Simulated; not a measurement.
**ScCu: how the settings move a relaxation**

How sensitive is a relaxation of ScCu to its settings? A reference run comes first, then one run with altered input.

Method: reference: DFT, PBEsol, PAW with the program's default frozen-core files, scalar-relativistic; relaxation of cell and atoms.

1 further run of the same task is left out (it didn't finish).

## (1) The system as given

The structure is cubic, space group Pm-3m (No. 221). The conventional cell has a = 3.256 Å, b = 3.256 Å, c = 3.256 Å, α = 90.00°, β = 90.00°, γ = 90.00°. Sc (site symmetry m-3m) is surrounded by 8 Cu at 2.82 Å. Cu (site symmetry m-3m) is surrounded by 8 Sc at 2.82 Å.

As a file:

```cif
data_structure
_symmetry_space_group_name_H-M 'P 1'
_symmetry_Int_Tables_number 1
_cell_length_a 3.2560
_cell_length_b 3.2560
_cell_length_c 3.2560
_cell_angle_alpha 90.000
_cell_angle_beta 90.000
_cell_angle_gamma 90.000
_cell_volume 34.52
loop_
_atom_site_label
_atom_site_type_symbol
_atom_site_fract_x
_atom_site_fract_y
_atom_site_fract_z
_atom_site_occupancy
Sc1 Sc 0.50000 0.50000 0.50000 1
Cu1 Cu 0.00000 0.00000 0.00000 1
```

## (2) Reference

input.yaml reads:

```yaml
crystal:
  lattice:
    - [3.256, 0.0, 0.0]
    - [0.0, 3.256, 0.0]
    - [0.0, 0.0, 3.256]
  atoms:
    - { symbol: Sc, position: [0.5, 0.5, 0.5] }
    - { symbol: Cu, position: [0.0, 0.0, 0.0] }
kpoints:
  mp_grid: { grid: [12, 12, 12] }
scf:
  occupations: { method: fermi_dirac, width: 0.05 }
hamiltonian:
  xc: pbesol
  pseudopotentials: { kind: paw }
relax:
  f_tol: 0.002
  max_steps: 80
  cell: {}
output:
  forces: true
  stress: true
```

The run is started by

```sh
$ dft run input.yaml --threads 1 --pin off --max-ram 3072MiB --backend cpu --events-out ev --progress --plain --runs-dir out
```

Excerpt of the output:

```text
[...]
Basis set: ecut = 420 eV, 691 PW (Γ), exchange–correlation on 48×48×48 points (8 copies of the dense FFT grid, shifted against one another)
[...]
k-points: 84 of 1728
[...]
SCF iter   1: F=—  HF=-8700.684851 eV  |F-HF|=—  |Δ(HF+E_count)|=         —  Δρ=1.47e-2  dr2=4.49e-2  ethr=1.77e-3  ⟨swp⟩=3.2  Hψ=6094  notcnv=0
preconditioner: auto → none  [metal: Δε(μ)=0.117 eV  Ē_g=12.325 eV  σ=0.050 eV  W_gap=0.50  n_scr=6 (ndim 8)  ℏωp=28.3 eV  f_vac=0.000  D(μ)=0.81/eV (n_scr^D=6)  sad-step TF]
SCF iter   2: F=—  HF=-8700.676128 eV  |F-HF|=—  |Δ(HF+E_count)|=   8.72e-3  Δρ=2.48e-3  dr2=2.79e-3  ethr=1.50e-4  ⟨swp⟩=2.0  Hψ=3109  notcnv=0
[...]
relax step   1: F+E_penalty+E_count = -8700.67483295 eV  Δ(F+E_penalty+E_count) = +0.000e0 eV  max|allowed force component| = 2.169e-30 eV/Å  Δτ_max = 0.0000 Å  P = -3.965 GPa  Ω = 34.519 Å³  (6 SCF iters, dr2 threshold 1.00e-7 eV, accepted)
[...]
Basis set: ecut = 420 eV, 619 PW (Γ), exchange–correlation on 48×48×48 points (8 copies of the dense FFT grid, shifted against one another)
[...]
relax step   2: F+E_penalty+E_count = -8700.68617088 eV  Δ(F+E_penalty+E_count) = -1.134e-2 eV  max|allowed force component| = 3.254e-30 eV/Å  Δτ_max = 0.0000 Å  P = +2.961 GPa  Ω = 32.110 Å³  energy of the carried Pulay correction = +4.954e-4 eV  (7 SCF iters
[...]
relax step   3: F+E_penalty+E_count = -8700.69422095 eV  Δ(F+E_penalty+E_count) = -8.050e-3 eV  max|allowed force component| = 9.203e-30 eV/Å  Δτ_max = 0.0000 Å  P = -0.199 GPa  Ω = 33.097 Å³  energy of the carried Pulay correction = +2.880e-4 eV  (6 SCF iters
[...]
relax step   4: F+E_penalty+E_count = -8700.69427614 eV  Δ(F+E_penalty+E_count) = -5.519e-5 eV  max|allowed force component| = 3.149e-29 eV/Å  Δτ_max = 0.0000 Å  P = -0.009 GPa  Ω = 33.033 Å³  energy of the carried Pulay correction = +3.013e-4 eV  (6 SCF iters
[...]
SCF iter   5: F=-8700.693952 eV  HF=-8700.693952 eV  |F-HF|=0.00e0  |Δ(HF+E_count)|=  8.37e-11  Δρ=6.03e-8  dr2=7.58e-13  ethr=1.00e-12  ⟨swp⟩=1.0  Hψ=1605  notcnv=0
SCF iter   6: F=-8700.693952 eV  HF=-8700.693952 eV  |F-HF|=0.00e0  |Δ(HF+E_count)|=    0.00e0  Δρ=1.99e-8  dr2=6.82e-14  ethr=1.00e-12  ⟨swp⟩=3.0  Hψ=5796  notcnv=0
[...]
relax step   5: F+E_penalty+E_count = -8700.69395236 eV  Δ(F+E_penalty+E_count) = +3.238e-4 eV  max|allowed force component| = 2.610e-29 eV/Å  Δτ_max = 0.0000 Å  P = -0.003 GPa  Ω = 33.033 Å³  stress off target by 3.37e-3 GPa  SCF on the basis re-selected at t
[...]
SCF converged after 6 iterations
Free energy (F): -8700.693952 eV
[...]
E sigma→0 (E₀):  -8700.690374 eV
[...]
Fermi energy:    13.182349 eV
[...]
  P = ⅓ Tr σ = -0.0034 GPa (-0.034 kbar)
--- Relaxed structure (4 steps of the walk, 4 accepted, 1 SCFs on fresh bases) ---
[...]
```

Wall time 12 s (1 thread of Arm Neoverse V2, shared host); peak memory 0.35 GiB.

## (3) Changed: mp_grid.grid [6, 6, 6], occupations.method gaussian, occupations.width 0.15

input.yaml: that of step 2 with these lines changed.

```diff
@@ -9,5 +9,5 @@
 kpoints:
-  mp_grid: { grid: [12, 12, 12] }
+  mp_grid: { grid: [6, 6, 6] }
 scf:
-  occupations: { method: fermi_dirac, width: 0.05 }
+  occupations: { method: gaussian, width: 0.15 }
 hamiltonian:
```

The run is started by

```sh
$ dft run input.yaml --threads 1 --pin off --max-ram 3072MiB --backend cpu --events-out ev --progress --plain --runs-dir out
```

The log of the run:

```text
Engine: dft
Pseudopotentials: kind: paw
Pseudopotential: Sc, paw, valence charge 11, recommended cutoff 420 eV (normal), Sc.paw
Pseudopotential: Cu, paw, valence charge 19, recommended cutoff 420 eV (normal), Cu.paw
Functional definition: PBEsol
  exchange = pbesol_x
  correlation = pbesol_c
Crystal: 2 atoms, lattice volume = 34.519 Å³
Basis set: ecut = 420 eV, 691 PW (Γ), exchange–correlation on 48×48×48 points (8 copies of the dense FFT grid, shifted against one another)
Bands: 19, of which v1, the nominal top of the filled ones, is band 15 counted from 1 (14 counted from 0)
Symmetry: 48 space group operations
Space group: Pm-3m (ITA 221), of the structure as read, at distance tolerance 3.3e-5 Å
k-points: 20 of 216
Non-local potential: Sc, projectors of the file, l = 0: 3, l = 1: 2, l = 2: 3, l = 3: 1
Non-local potential: Cu, projectors of the file, l = 0: 3, l = 1: 2, l = 2: 3, l = 3: 1
PAW form: soft (Blöchl's): semilocal exchange-correlation on the pseudo side does not see the compensation charge
PAW frozen core: Sc, regenerated for the run's functional, and the local potential with it (the file was generated under x = pbe(κ = 0.804, μ = 0.2195149727645171), c = pbe(β = 0.06672455060314922))
PAW frozen core: Cu, regenerated for the run's functional, and the local potential with it (the file was generated under x = pbe(κ = 0.804, μ = 0.2195149727645171), c = pbe(β = 0.06672455060314922))
PAW one-centre angular grid: Sc, 590 points (default); XC on 64 Gauss nodes
PAW one-centre angular grid: Cu, 590 points (default); XC on 64 Gauss nodes
Initial density: superposition of atomic densities (neutral atoms: chi_scale 0, normalization atom), corrected by the library's trained network
Initial wavefunctions: pseudopotential atomic-orbital guess
Functional: x = pbesol(κ = 0.804, μ = 0.12345679012345678), c = pbesol(β = 0.046)
SCF iter   1: F=—  HF=-8700.664930 eV  |F-HF|=—  |Δ(HF+E_count)|=         —  Δρ=1.25e-2  dr2=3.16e-2  ethr=1.77e-3  ⟨swp⟩=3.5  Hψ=1443  notcnv=0
preconditioner: auto → none  [insulator: Δε(μ)=0.196 eV  Ē_g=12.314 eV  σ=0.150 eV  W_gap=0.63  n_scr=6 (ndim 8)  ℏωp=28.3 eV  f_vac=0.000  D(μ)=1.32/eV (n_scr^D=6)  ε∞_Penn≈6.3]
SCF iter   2: F=—  HF=-8700.658575 eV  |F-HF|=—  |Δ(HF+E_count)|=   6.36e-3  Δρ=2.58e-3  dr2=1.25e-3  ethr=1.05e-4  ⟨swp⟩=2.0  Hψ=747  notcnv=0
SCF iter   3: F=—  HF=-8700.658088 eV  |F-HF|=—  |Δ(HF+E_count)|=   4.87e-4  Δρ=7.40e-4  dr2=1.04e-4  ethr=4.17e-6  ⟨swp⟩=2.0  Hψ=617  notcnv=0
SCF iter   4: F=—  HF=-8700.658100 eV  |F-HF|=—  |Δ(HF+E_count)|=   1.21e-5  Δρ=1.24e-4  dr2=2.76e-6  ethr=3.46e-7  ⟨swp⟩=1.1  Hψ=382  notcnv=0
SCF iter   5: F=—  HF=-8700.658108 eV  |F-HF|=—  |Δ(HF+E_count)|=   8.09e-6  Δρ=1.01e-5  dr2=1.35e-8  ethr=9.21e-9  ⟨swp⟩=2.1  Hψ=576  notcnv=0
SCF iter   6: F=-8700.658108 eV  HF=-8700.658108 eV  |F-HF|=5.17e-10  |Δ(HF+E_count)|=   1.10e-8  Δρ=1.42e-6  dr2=4.21e-10  ethr=4.51e-11  ⟨swp⟩=2.2  Hψ=1183  notcnv=0
SCF 1 converged in 6 iterations: F = -8700.658108 eV  dr2 = 4.21e-10
relax step   1: F+E_penalty+E_count = -8700.65810832 eV  Δ(F+E_penalty+E_count) = +0.000e0 eV  max|allowed force component| = 2.896e-29 eV/Å  Δτ_max = 0.0000 Å  P = -3.734 GPa  Ω = 34.519 Å³  (6 SCF iters, dr2 threshold 1.00e-7 eV, accepted)
Crystal: 2 atoms, lattice volume = 32.247 Å³
Basis set: ecut = 420 eV, 619 PW (Γ), exchange–correlation on 48×48×48 points (8 copies of the dense FFT grid, shifted against one another)
Initial density: handed on by an earlier stage of this run
Initial wavefunctions: those handed on with the density
iter 1 solved again at ethr=1.30e-3 eV; its pass at ethr=3.10e-3 eV (dr2=3.90e-1 eV) is discarded
SCF iter   1: F=—  HF=-8700.718788 eV  |F-HF|=—  |Δ(HF+E_count)|=         —  Δρ=3.81e-2  dr2=3.91e-1  ethr=1.30e-3  ⟨swp⟩=1.0  Hψ=1925  notcnv=0
preconditioner: auto → none  [insulator: Δε(μ)=0.231 eV  Ē_g=12.342 eV  σ=0.150 eV  W_gap=0.69  n_scr=6 (ndim 8)  ℏωp=29.2 eV  f_vac=0.000  D(μ)=1.37/eV (n_scr^D=6)  ε∞_Penn≈6.6]
SCF iter   2: F=—  HF=-8700.674126 eV  |F-HF|=—  |Δ(HF+E_count)|=   4.47e-2  Δρ=5.64e-3  dr2=1.81e-2  ethr=1.30e-3  ⟨swp⟩=2.0  Hψ=553  notcnv=0
SCF iter   3: F=—  HF=-8700.669083 eV  |F-HF|=—  |Δ(HF+E_count)|=   5.04e-3  Δρ=4.16e-3  dr2=4.76e-3  ethr=6.03e-5  ⟨swp⟩=2.2  Hψ=656  notcnv=0
SCF iter   4: F=—  HF=-8700.668430 eV  |F-HF|=—  |Δ(HF+E_count)|=   6.52e-4  Δρ=4.59e-4  dr2=4.17e-5  ethr=1.59e-5  ⟨swp⟩=2.0  Hψ=433  notcnv=0
SCF iter   5: F=—  HF=-8700.668444 eV  |F-HF|=—  |Δ(HF+E_count)|=   1.41e-5  Δρ=1.48e-4  dr2=3.94e-6  ethr=1.39e-7  ⟨swp⟩=2.0  Hψ=512  notcnv=0
SCF iter   6: F=-8700.668444 eV  HF=-8700.668444 eV  |F-HF|=7.14e-8  |Δ(HF+E_count)|=   1.44e-7  Δρ=2.44e-5  dr2=1.28e-7  ethr=6.67e-10  ⟨swp⟩=3.0  Hψ=1355  notcnv=0
SCF 2 converged in 6 iterations: F = -8700.668444 eV  dr2 = 1.28e-7
relax step   2: F+E_penalty+E_count = -8700.66844441 eV  Δ(F+E_penalty+E_count) = -1.034e-2 eV  max|allowed force component| = 1.854e-29 eV/Å  Δτ_max = 0.0000 Å  P = +2.729 GPa  Ω = 32.247 Å³  energy of the carried Pulay correction = +4.779e-4 eV  (6 SCF iters, dr2 threshold 2.00e-7 eV, accepted)
Crystal: 2 atoms, lattice volume = 33.169 Å³
iter 1 solved again at ethr=2.02e-4 eV; its pass at ethr=3.10e-3 eV (dr2=6.05e-2 eV) is discarded
SCF iter   1: F=—  HF=-8700.684313 eV  |F-HF|=—  |Δ(HF+E_count)|=         —  Δρ=1.47e-2  dr2=6.06e-2  ethr=2.02e-4  ⟨swp⟩=1.0  Hψ=1931  notcnv=0
preconditioner: auto → none  [insulator: Δε(μ)=0.248 eV  Ē_g=12.549 eV  σ=0.150 eV  W_gap=0.73  n_scr=6 (ndim 8)  ℏωp=28.8 eV  f_vac=0.000  D(μ)=1.08/eV (n_scr^D=6)  ε∞_Penn≈6.3]
SCF iter   2: F=—  HF=-8700.676223 eV  |F-HF|=—  |Δ(HF+E_count)|=   8.09e-3  Δρ=2.14e-3  dr2=1.07e-3  ethr=2.02e-4  ⟨swp⟩=2.0  Hψ=475  notcnv=0
SCF iter   3: F=—  HF=-8700.675464 eV  |F-HF|=—  |Δ(HF+E_count)|=   7.59e-4  Δρ=1.36e-3  dr2=5.97e-4  ethr=3.56e-6  ⟨swp⟩=2.0  Hψ=769  notcnv=0
SCF iter   4: F=—  HF=-8700.675390 eV  |F-HF|=—  |Δ(HF+E_count)|=   7.37e-5  Δρ=3.12e-4  dr2=3.36e-5  ethr=1.99e-6  ⟨swp⟩=1.2  Hψ=388  notcnv=0
SCF iter   5: F=—  HF=-8700.675388 eV  |F-HF|=—  |Δ(HF+E_count)|=   2.11e-6  Δρ=6.24e-5  dr2=1.03e-6  ethr=1.12e-7  ⟨swp⟩=2.0  Hψ=447  notcnv=0
SCF iter   6: F=-8700.675388 eV  HF=-8700.675388 eV  |F-HF|=1.01e-8  |Δ(HF+E_count)|=   4.43e-7  Δρ=4.16e-6  dr2=9.61e-9  ethr=6.67e-10  ⟨swp⟩=4.0  Hψ=1270  notcnv=0
SCF 3 converged in 6 iterations: F = -8700.675388 eV  dr2 = 9.61e-9
relax step   3: F+E_penalty+E_count = -8700.67538836 eV  Δ(F+E_penalty+E_count) = -6.944e-3 eV  max|allowed force component| = 5.226e-30 eV/Å  Δτ_max = 0.0000 Å  P = -0.175 GPa  Ω = 33.169 Å³  energy of the carried Pulay correction = +2.801e-4 eV  (6 SCF iters, dr2 threshold 2.00e-7 eV, accepted)
Crystal: 2 atoms, lattice volume = 33.112 Å³
iter 1 solved again at ethr=7.76e-7 eV; its pass at ethr=3.10e-3 eV (dr2=2.33e-4 eV) is discarded
SCF iter   1: F=—  HF=-8700.675452 eV  |F-HF|=—  |Δ(HF+E_count)|=         —  Δρ=9.11e-4  dr2=2.30e-4  ethr=7.76e-7  ⟨swp⟩=1.0  Hψ=1547  notcnv=0
preconditioner: auto → none  [insulator: Δε(μ)=0.241 eV  Ē_g=12.458 eV  σ=0.150 eV  W_gap=0.71  n_scr=6 (ndim 8)  ℏωp=28.9 eV  f_vac=0.000  D(μ)=1.15/eV (n_scr^D=6)  ε∞_Penn≈6.4]
SCF iter   2: F=—  HF=-8700.675428 eV  |F-HF|=—  |Δ(HF+E_count)|=   2.47e-5  Δρ=1.08e-4  dr2=4.98e-6  ethr=7.65e-7  ⟨swp⟩=2.1  Hψ=462  notcnv=0
SCF iter   3: F=—  HF=-8700.675433 eV  |F-HF|=—  |Δ(HF+E_count)|=   5.66e-6  Δρ=8.69e-5  dr2=2.28e-6  ethr=1.66e-8  ⟨swp⟩=2.0  Hψ=656  notcnv=0
iter 4 did not close the SCF: its close was put off for the readings that it lacked (scf_convergence_deferred on its scf_iter line)
SCF iter   4: F=-8700.675433 eV  HF=-8700.675433 eV  |F-HF|=1.02e-8  |Δ(HF+E_count)|=   3.16e-7  Δρ=1.02e-5  dr2=7.78e-9  ethr=7.58e-9  ⟨swp⟩=2.0  Hψ=440  notcnv=0
iter 5 did not close the SCF: its close was put off for the readings that it lacked (scf_convergence_deferred on its scf_iter line)
SCF iter   5: F=-8700.675433 eV  HF=-8700.675433 eV  |F-HF|=6.49e-10  |Δ(HF+E_count)|=   1.22e-8  Δρ=2.22e-6  dr2=3.81e-10  ethr=2.59e-11  ⟨swp⟩=2.0  Hψ=674  notcnv=0
SCF iter   6: F=-8700.675433 eV  HF=-8700.675433 eV  |F-HF|=3.64e-12  |Δ(HF+E_count)|=  8.46e-10  Δρ=1.37e-7  dr2=3.89e-12  ethr=1.27e-12  ⟨swp⟩=1.0  Hψ=1140  notcnv=0
SCF 4 converged in 6 iterations: F = -8700.675433 eV  dr2 = 3.89e-12
relax step   4: F+E_penalty+E_count = -8700.67543303 eV  Δ(F+E_penalty+E_count) = -4.467e-5 eV  max|allowed force component| = 2.531e-30 eV/Å  Δτ_max = 0.0000 Å  P = -0.008 GPa  Ω = 33.112 Å³  energy of the carried Pulay correction = +2.922e-4 eV  (6 SCF iters, dr2 threshold 7.65e-8 eV, accepted)
Initial wavefunctions: pseudopotential atomic-orbital guess (no wavefunctions were taken with the density)
iter 1 solved again at ethr=1.44e-9 eV; its pass at ethr=3.10e-3 eV (dr2=4.32e-7 eV) is discarded
SCF iter   1: F=—  HF=-8700.675122 eV  |F-HF|=—  |Δ(HF+E_count)|=         —  Δρ=6.52e-5  dr2=1.67e-7  ethr=1.44e-9  ⟨swp⟩=4.2  Hψ=2739  notcnv=0
preconditioner: auto → none  [insulator: Δε(μ)=0.241 eV  Ē_g=12.463 eV  σ=0.150 eV  W_gap=0.71  n_scr=6 (ndim 8)  ℏωp=28.9 eV  f_vac=0.000  D(μ)=1.15/eV (n_scr^D=6)  ε∞_Penn≈6.4]
SCF iter   2: F=—  HF=-8700.675135 eV  |F-HF|=—  |Δ(HF+E_count)|=   1.27e-5  Δρ=3.29e-5  dr2=1.10e-7  ethr=5.57e-10  ⟨swp⟩=2.0  Hψ=672  notcnv=0
SCF iter   3: F=—  HF=-8700.675135 eV  |F-HF|=—  |Δ(HF+E_count)|=   2.19e-8  Δρ=1.26e-5  dr2=7.47e-9  ethr=3.67e-10  ⟨swp⟩=2.0  Hψ=488  notcnv=0
SCF iter   4: F=—  HF=-8700.675135 eV  |F-HF|=—  |Δ(HF+E_count)|=   3.07e-9  Δρ=1.18e-6  dr2=1.10e-10  ethr=2.49e-11  ⟨swp⟩=2.2  Hψ=641  notcnv=0
iter 5 did not close the SCF: its close was put off for the readings that it lacked (scf_convergence_deferred on its scf_iter line)
SCF iter   5: F=-8700.675135 eV  HF=-8700.675135 eV  |F-HF|=1.82e-12  |Δ(HF+E_count)|=  7.09e-11  Δρ=6.43e-8  dr2=1.25e-12  ethr=1.00e-12  ⟨swp⟩=1.0  Hψ=380  notcnv=0
SCF iter   6: F=-8700.675135 eV  HF=-8700.675135 eV  |F-HF|=1.82e-12  |Δ(HF+E_count)|=    0.00e0  Δρ=2.34e-8  dr2=6.27e-14  ethr=1.00e-12  ⟨swp⟩=3.1  Hψ=1392  notcnv=0
SCF 5 converged in 6 iterations: F = -8700.675135 eV  dr2 = 6.27e-14
relax step   5: F+E_penalty+E_count = -8700.67513523 eV  Δ(F+E_penalty+E_count) = +2.978e-4 eV  max|allowed force component| = 1.479e-30 eV/Å  Δτ_max = 0.0000 Å  P = -0.003 GPa  Ω = 33.112 Å³  stress off target by 2.94e-3 GPa  SCF on the basis re-selected at this cell (its energy is not comparable with the rows above)  (6 SCF iters)
basis re-selected at this cell: Δ(F+E_penalty+E_count) = +2.978e-4 eV, ΔP = +0.005 GPa vs the last step (what re-selecting the basis moved, of the pressure what is left beyond the Pulay correction that the steps carried, after the strain that the cell walked since its last selection, with what the two solves' SCF thresholds leave and, on support functions, any second-order correction that the steps lacked; it is no measure of the basis error at this ecutwfc). This SCF's stress stands 2.94e-3 GPa from its target on what of the cell is left free (relax.cell.stress_tol is 5.00e-2 GPa) and its largest allowed force component is 1.48e-30 eV/Å (relax.f_tol is 2.00e-3 eV/Å): within both
SCF converged after 6 iterations
Free energy (F): -8700.675135 eV
Harris-Foulkes:  -8700.675135 eV  (|F-HF|=1.82e-12)
Internal energy: -8700.662216 eV  (E = F + TS)
E sigma→0 (E₀):  -8700.668676 eV
Entropy (-TS):   -0.012919 eV (-6.459 meV/atom)
Fermi energy:    13.097176 eV
--- Per-component energies (eV) ---
  E_band       = -562.299321
  E_kinetic    = 561.945931
  E_local      = -5544.074499  (includes V_loc(G=0)·N_el)
  E_nonlocal   = 470.190371
  E_hartree    = 2376.594374
  E_xc         = -193.300100
  E_vxc        = -245.173795  (∫ρ·V_xc dr)
  E_paw        = -2554.475490  (= ΣΔE_a)
  E_vpaw       = -558.376336  (= ΣTr[D̂ρ^β])
  E_aug_tail   = 0.000240  (compensation charges beyond the density's cutoff)
  E_ewald      = -3817.878272
  E_core_change = 0.335227  (= ΣΔE_core)
  E_smearing   = -0.012919  (= −TS)
  E_closure    = -0.000000  (closes the sum)
  Σ components = -8700.675135   (vs F -8700.675135, Δ=0.00e0)
--- Forces (eV/Å), atoms counted from 1 ---
  atom   1  Sc    -0.00000000    -0.00000000     0.00000000
  atom   2  Cu    -0.00000000     0.00000000    -0.00000000
  max |Σ_I F_I| component: 1.51e-30 eV/Å
--- Stress (GPa, compression-positive) ---
       -0.002940      -0.000000       0.000000
       -0.000000      -0.002940       0.000000
        0.000000       0.000000      -0.002940
  P = ⅓ Tr σ = -0.0029 GPa (-0.029 kbar)
--- Relaxed structure (4 steps of the walk, 4 accepted, 1 SCFs on fresh bases) ---
  F+E_penalty+E_count = -8700.67513523 eV   max|allowed force component| = 1.479e-30 eV/Å   (the final SCF, on the basis selected at the relaxed cell)
  cell:  # Å, volume = 33.1116 Å³
    - [3.2111452902998954, 7.442916764246506e-34, -6.740754805355325e-34]
    - [7.442916764246506e-34, 3.2111452902998954, 1.2839532962581572e-34]
    - [-4.81482486096809e-34, 1.2839532962581572e-34, 3.2111452902998954]
  atoms:
    - { symbol: Sc, position: [0.5, 0.5, 0.5] }
    - { symbol: Cu, position: [9.858363761189984e-35, -2.4645909402874936e-36, 7.393772820891901e-36] }
```

It took 4.1 s on 1 thread of Arm Neoverse V2, shared host; peak memory 0.3 GiB.

Changing the k-point mesh and smearing moves the energy by +10.8 meV/atom (σ→0 values), and the final volume goes from 33.03 to 33.11 Å³. More than one kind of setting changed, and this run alone doesn't tell their shares apart. Cost: 4.1 s against 12 s. The variant is not converged in its settings.

## (4) Side by side

| run | ending | energy change | pressure (GPa) | gap (eV) | force (eV/Å) | cycles | time |
| --- | --- | --- | --- | --- | --- | --- | --- |
| reference | converged | 0 | 0.0 | 0.00 | 0.00 | 31 | 12 s |
| 1: mp_grid.grid [6, 6, 6], occupations.method gaussian, occupations.width 0.15 | converged | +10.8 meV/atom (σ→0) | 0.0 | 0.00 | 0.00 | - | 4.1 s |

**Reading.** Changing the k-point mesh and smearing moves the energy by +10.8 meV/atom (σ→0 values), and the final volume goes from 33.03 to 33.11 Å³. More than one kind of setting changed, and this run alone doesn't tell their shares apart. Cost: 4.1 s against 12 s.
